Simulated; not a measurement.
# RhC: a trial structure relaxed, part 2 of 2

The task: take a trial cell of RhC to zero force and stress.

DFT PBE, scalar-relativistic, plane waves, PAW. Earlier steps stand in the parts before.

### 5 Relaxation on the finer mesh

The end of the coarse run is made exact in the group found at a tolerance of 0.06 Å and reduced to its primitive cell.

Input file input.yaml:

```yaml
crystal:
  lattice:
    - [2.6926381879, 0.0, 0.0]
    - [0.0, 2.6926381879, 0.0]
    - [0.0, 0.0, 2.6926381879]
  atoms:
    - { symbol: Rh, position: [0.0, 0.0, 0.0] }
    - { symbol: C, position: [0.5, 0.5, 0.5] }
basis:
  ecutwfc: 420
kpoints:
  mp_grid: { grid: [20, 20, 20] }
hamiltonian:
  xc: pbe
scf:
  occupations: { method: gaussian, width: 0.1 }
output:
  forces: true
  stress: true
  eigenvalues: true
  write_density: true
  write_potential: true
  elf: true
  volumetric_format: npy
relax:
  adjacent_minimum: "off"
  f_tol: 0.01
  max_steps: 80
  cell: { stress_tol: 0.05 }
```

On the command line:

```sh
$ dft run input.yaml --threads 1 --pin off --max-ram 2048MiB --backend cpu --events-out ev --progress --plain --runs-dir out
```

Output, cut to the lines that bear on the results:

```text
Warning: RAYON_NUM_THREADS=1 ignored (pool sized by the plan → 1); use --threads N
[...]
Pseudopotentials: kind: paw
Pseudopotential: Rh, paw, valence charge 17, recommended cutoff 420 eV (normal), Rh.paw
Pseudopotential: C, paw, valence charge 4, recommended cutoff 420 eV (normal), C.paw
Functional definition: PBE
[...]
Crystal: 2 atoms, lattice volume = 19.522 Å³
Basis set: ecut = 420 eV, 389 PW (Γ), exchange–correlation on 36×36×36 points (8 copies of the dense FFT grid, shifted against one another)
Bands: 15, of which v1, the nominal top of the filled ones, is band 11 counted from 1 (10 counted from 0)
Symmetry: 48 space group operations
Space group: Pm-3m (ITA 221), of the structure as read, at distance tolerance 2.7e-5 Å
k-points: 286 of 8000
[...]
SCF iter   1: F=—  HF=-6650.963851 eV  |F-HF|=—  |Δ(HF+E_count)|=         —  Δρ=2.06e-2  dr2=1.03e-1  ethr=1.77e-3  ⟨swp⟩=4.4  Hψ=19622  notcnv=0
[...]
  atom   1  Rh    -0.00000000     0.00000000    -0.00000000
  atom   2  C      0.00000000    -0.00000000    -0.00000000
[...]
--- Stress (GPa, compression-positive) ---
       -0.018055       0.000000       0.000000
        0.000000      -0.018055       0.000000
        0.000000       0.000000      -0.018055
  P = ⅓ Tr σ = -0.0181 GPa (-0.181 kbar)
--- Band table (eV; the first three rows and the last of 286) ---
  k-point 0: bands = ["-59.2194", "-26.9182", "-26.9182", "-26.9182", "5.5828", "14.5068", "14.5068", "19.0695", "19.0695", "19.0695", "20.4656", "20.4656", "20.4656", "28.1659", "36.4223"]
[...]
--- Relaxed structure (2 steps of the walk, 2 accepted, 1 SCFs on fresh bases) ---
  F+E_penalty+E_count = -6650.95116145 eV   max|allowed force component| = 8.546e-31 eV/Å   (the final SCF, on the basis selected at the relaxed cell)
  cell:  # Å, volume = 19.5419 Å³
    - [2.693533717224939, -3.209883240645393e-35, 0.0]
    - [0.0, 2.693533717224939, 0.0]
    - [0.0, 0.0, 2.693533717224939]
  atoms:
    - { symbol: Rh, position: [0.0, 0.0, 1.1641562599383229e-38] }
    - { symbol: C, position: [0.5, 0.5, 0.5] }
```

Run time: 17 s. Hardware: 1 thread of Arm Neoverse V1, shared host; peak memory 0.37 GiB.

Relaxation path:

| step | E - E(step 1) (eV/cell) | largest force component (eV/Å) | pressure (GPa) | volume (Å³) |
| --- | --- | --- | --- | --- |
| 1 | 0.0000 | 0.0000 | 0.26 | 19.52 |
| 2 | 0.0000 | 0.0000 | -0.02 | 19.54 |
| 3 | 0.0000 | 0.0000 | -0.02 | 19.54 |

Step 1 is the start. Step 3 repeats the geometry before it on a plane-wave basis chosen anew for that cell, so its energy need not be comparable with the rows above.

|  | before | after | change |
| --- | --- | --- | --- |
| a (Å) | 2.693 | 2.694 | 0.0 % |
| b (Å) | 2.693 | 2.694 | 0.0 % |
| c (Å) | 2.693 | 2.694 | 0.0 % |
| volume (Å³/atom) | 9.76 | 9.77 | +0.1 % |
| shortest distance (Å) | 2.332 | 2.333 | 0.0 % |
| space group (0.01 Å) | Pm-3m | Pm-3m | same |

Forces and stress were held to the start's 48 operations: a distortion of lower symmetry was not tested.

Density in a lattice plane of the grid's cell (edges 2.69 and 2.69 Å, at 0.000 of the third edge), which holds Rh.

Ten even steps from '0' (0.21 e/Å³) to '9' (15.11 e/Å³):
```
987643210000000001234678
776542100000000000124567
655432100000000000123455
433221000000000000012233
222110000000000000001122
110000000000000000000001
000000000000000000000000
000000000000000000000000
000000000000000000000000
000000000000000000000000
000000000000000000000000
000000000000000000000000
000000000000000000000000
110000000000000000000001
222110000000000000001122
433221000000000000012233
655432100000000000123455
776542100000000000124567
987643210000000001234678
998753210000000001235789
```
Columns run along the first of these edges and rows up along the second, over one cell in 24 and 20 even steps from the bottom left corner. Atoms in the plane (fractional): Rh at (0.00, 0.00).

ELF in the same plane.

Ten even steps from ' ' (0.14) to '@' (0.77):
```
@@@@@@@@@@%%**++--..............--++**%%@@@@@@@@
@@@@@@@@%%##**==::..............::==**##%%@@@@@@
@@@@@@%%%%**++--::..    ..    ..::--++**%%%%@@@@
%%%%%%##**++--::..              ..::--++**##%%%%
##****++==--::..                  ..::--==++****
++====--::....                      ....::--====
::::::....                              ....::::
........                                  ......
......                                      ....
........                                  ......
......                                      ....
........                                  ......
::::::....                              ....::::
++====--::....                      ....::--====
##****++==--::..                  ..::--==++****
%%%%%%##**++--::..              ..::--++**##%%%%
@@@@@@%%%%**++--::..    ..    ..::--++**%%%%@@@@
@@@@@@@@%%##**==::..............::==**##%%@@@@@@
@@@@@@@@@@%%**++--..............--++**%%@@@@@@@@
@@@@@@@@@@%%##++--::..........::--++##%%@@@@@@@@
```
Columns run along the first of these edges and rows up along the second, over one cell in 24 and 20 even steps from the bottom left corner. Atoms in the plane (fractional): Rh at (0.00, 0.00).

Both are smooth fields of the valence electrons: close to the nuclei they are not physical.

Outside the cores ELF peaks at 0.78 in the shell around C, 0.7 Å from C.

### 6 Variant: hubbard.sites [{species: Rh, l: d, u_eff: 4.0}], hubbard.double_counting fll

Input file input.yaml:

```yaml
crystal:
  lattice:
    - [2.6935337172, 0.0, 0.0]
    - [0.0, 2.6935337172, 0.0]
    - [0.0, 0.0, 2.6935337172]
  atoms:
    - { symbol: Rh, position: [0.0, 0.0, 0.0] }
    - { symbol: C, position: [0.5, 0.5, 0.5] }
basis:
  ecutwfc: 420
kpoints:
  mp_grid: { grid: [20, 20, 20] }
hamiltonian:
  xc: pbe
  hubbard: { sites: [{ species: Rh, l: d, u_eff: 4.0 }], double_counting: fll }
scf:
  occupations: { method: gaussian, width: 0.1 }
output:
  forces: true
  eigenvalues: true
  stress: true
```

On the command line:

```sh
$ dft run input.yaml --threads 1 --pin off --max-ram 2048MiB --backend cpu --events-out ev --progress --plain --runs-dir out
```

Output, cut to the lines that bear on the results:

```text
Warning: RAYON_NUM_THREADS=1 ignored (pool sized by the plan → 1); use --threads N
Rh: projections on atomic orbitals take those of the free atom [Ar 3d10] 4s2 4p6 4d8 5s1, of charge +0.00 (hamiltonian.pseudopotentials.projection_atoms); the dataset's partial waves leave at most 8.9e-6 of an orbital's norm unspanned inside its sphere
C: projections on atomic orbitals take those of the free atom [He] 2s2 2p2, of charge +0.00 (hamiltonian.pseudopotentials.projection_atoms); the dataset's partial waves leave at most 3.7e-9 of an orbital's norm unspanned inside its sphere
[...]
Pseudopotentials: kind: paw
Pseudopotential: Rh, paw, valence charge 17, recommended cutoff 420 eV (normal), Rh.paw
Pseudopotential: C, paw, valence charge 4, recommended cutoff 420 eV (normal), C.paw
Functional definition: PBE
[...]
Crystal: 2 atoms, lattice volume = 19.542 Å³
[...]
SCF iter   8: F=-6647.740973 eV  HF=-6647.740973 eV  |F-HF|=6.46e-11  |Δ(HF+E_count)|=   3.97e-8  Δρ=1.79e-6  dr2=3.86e-10  ethr=4.76e-10  ⟨swp⟩=5.3  Hψ=17040  notcnv=0
[...]
SCF converged after 8 iterations
Free energy (F): -6647.740973 eV
[...]
E sigma→0 (E₀):  -6647.735272 eV
Entropy (-TS):   -0.011402 eV (-5.701 meV/atom)
Fermi energy:    19.819285 eV
[...]
--- Forces (eV/Å), atoms counted from 1 ---
  atom   1  Rh    -0.00000000    -0.00000000     0.00000000
  atom   2  C      0.00000000     0.00000000     0.00000000
[...]
--- Stress (GPa, compression-positive) ---
        1.316660       0.000000       0.000000
        0.000000       1.316660      -0.000000
        0.000000      -0.000000       1.316660
  P = ⅓ Tr σ = 1.3167 GPa (13.167 kbar)
--- Band table (eV; the first three rows and the last of 286) ---
  k-point 0: bands = ["-58.5022", "-26.2437", "-26.2437", "-26.2437", "5.3629", "13.5178", "13.5178", "18.4867", "18.4867", "18.4867", "20.0955", "20.0955", "20.0955", "28.0609", "36.4473"]
[...]
Occupation matrices written to <dir>
```

It took 9.1 s on 1 thread of Arm Neoverse V1, shared host; peak memory 0.38 GiB.

| run | ending | energy change | pressure (GPa) | gap (eV) | force (eV/Å) | cycles | time |
| --- | --- | --- | --- | --- | --- | --- | --- |
| step 5 | converged | 0 | 0.0 | 0.00 | 0.00 | - | 17 s |
| variant | converged | +1.61 eV/atom (U changed: no physical gain or loss) | 1.3 | 0.00 | 0.00 | 8 | 9.1 s |

Changing the Hubbard U moves the energy by +1.61 eV/atom, and the pressure goes from 0.0 to 1.3 GPa. The U term adds an energy of its own, so the shift says nothing about which run is better.

### 7 Outcome

The summary covers parts 1 to 2. Changes of volume or cell count from the first structure of part 1.

```
                              quantity                                                                      value
symmetry at the end (tolerance 0.05 Å)                                                space group Pm-3m (No. 221)
                     conventional cell  a = 2.694 Å, b = 2.694 Å, c = 2.694 Å, α = 90.00°, β = 90.00°, γ = 90.00°
                                volume                                                               9.77 Å³/atom
              energy over the elements                                                              +1.44 eV/atom
                       gap on the mesh                                                               none (metal)
```

The space group Pm-3m (No. 221) is kept, and the volume per atom shrinks by 28.9 % from the first guess. The formation energy is positive, so the separate elements lie lower. No finished test with a distortion of lower symmetry is shown, so the end may be a saddle point. Other magnetic orders were not searched.
